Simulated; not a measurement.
# Ti3GeC2: one candidate structure, part 4 of 4

Where does Ti3GeC2 go from the start given, structure listed in a database for this formula (P6_3/mmc, No. 194)?

DFT PBEsol, scalar-relativistic, plane waves, PAW. Earlier steps stand in the parts before.

## (5) Changed: mixing.algorithm broyden, mixing.beta 0.05, mixing.ndim 4

File input.yaml:

```yaml
crystal:
  lattice:
    - [3.0679847862, 0.0, 0.0]
    - [-1.5339923931, 2.6569527633, 0.0]
    - [0.0, 0.0, 17.6514478224]
  atoms:
    - { symbol: Ti, position: [0.6666666667, 0.3333333333, 0.8669540203] }
    - { symbol: Ti, position: [0.3333333333, 0.6666666667, 0.1330459797] }
    - { symbol: Ti, position: [0.3333333333, 0.6666666667, 0.3669540203] }
    - { symbol: Ti, position: [0.6666666667, 0.3333333333, 0.6330459797] }
    - { symbol: Ti, position: [0.0, 0.0, 0.0] }
    - { symbol: Ti, position: [0.0, 0.0, 0.5] }
    - { symbol: Ge, position: [0.0, 0.0, 0.75] }
    - { symbol: Ge, position: [0.0, 0.0, 0.25] }
    - { symbol: C, position: [0.6666666667, 0.3333333333, 0.4283694524] }
    - { symbol: C, position: [0.3333333333, 0.6666666667, 0.5716305476] }
    - { symbol: C, position: [0.3333333333, 0.6666666667, 0.9283694524] }
    - { symbol: C, position: [0.6666666667, 0.3333333333, 0.0716305476] }
basis:
  ecutwfc: 420
kpoints:
  mp_grid: { grid: [12, 12, 2] }
hamiltonian:
  xc: pbesol
scf:
  occupations: { method: gaussian, width: 0.1 }
  mixing: { algorithm: broyden, beta: 0.05, ndim: 4 }
output:
  forces: true
  eigenvalues: true
  stress: true
relax:
  adjacent_minimum: "off"
  f_tol: 0.01
  max_steps: 80
  cell: { stress_tol: 0.05 }
```

On the command line:

```console
dft run input.yaml --threads 1 --pin off --max-ram 2560MiB --backend cpu --events-out ev --progress --plain --runs-dir out
```

The program printed, cut to the lines that bear on the results:

```text
Warning: RAYON_NUM_THREADS=1 ignored (pool sized by the plan → 1); use --threads N
[...]
Pseudopotentials: kind: paw
Pseudopotential: Ti, paw, valence charge 12, recommended cutoff 420 eV (normal), Ti.paw
Pseudopotential: Ge, paw, valence charge 14, recommended cutoff 420 eV (normal), Ge.paw
Pseudopotential: C, paw, valence charge 4, recommended cutoff 420 eV (normal), C.paw
Functional definition: PBEsol
[...]
Crystal: 12 atoms, lattice volume = 143.886 Å³
[...]
    - { symbol: Ge, position: [-6.876568344020987e-34, -8.218902956521794e-34, 0.7499999999999998] }
    - { symbol: Ge, position: [8.71203753093133e-34, 1.2077294698168683e-33, 0.24999999999999994] }
    - { symbol: C, position: [0.6666666666666666, 0.3333333333333333, 0.42844383083731863] }
    - { symbol: C, position: [0.3333333333333333, 0.6666666666666666, 0.5715561691626811] }
    - { symbol: C, position: [0.3333333333333333, 0.6666666666666666, 0.9284438308373186] }
    - { symbol: C, position: [0.6666666666666666, 0.3333333333333333, 0.07155616916268132] }
```

Run time: 2.4 min. Hardware: 1 thread of Arm Neoverse V2, shared host; peak memory 0.6 GiB.

| run | ending | energy change | pressure (GPa) | gap (eV) | force (eV/Å) | cycles | time |
| --- | --- | --- | --- | --- | --- | --- | --- |
| step 4 | converged | 0 | 0.0 | 0.00 | 0.01 | - | 1.9 min |
| variant | converged | 0.0 meV/atom | 0.0 | 0.00 | 0.01 | - | 2.4 min |

Same state: the changed mixing leaves the energy within 0.5 meV/atom.

## (6) Results

The summary covers parts 1 to 4. Changes of volume or cell count from the first structure of part 1.

Formation energies count from the elements, computed with the same settings in runs not shown here.

| quantity | value |
| --- | --- |
| cell | a = 3.064 Å, b = 3.064 Å, c = 17.711 Å, α = 90.00°, β = 90.00°, γ = 120.00° |
| space group | P6_3/mmc (No. 194) |
| volume | 12.00 Å³/atom |
| gap on the mesh | none (metal) |
| formation energy from the elements | -0.940 eV/atom |

What this shows: The space group stayed P6_3/mmc, and from the first guess the volume went from 12.29 to 12.00 Å³/atom. With -0.94 eV/atom it lies under the elements, which doesn't yet make it stable against other compounds of them.
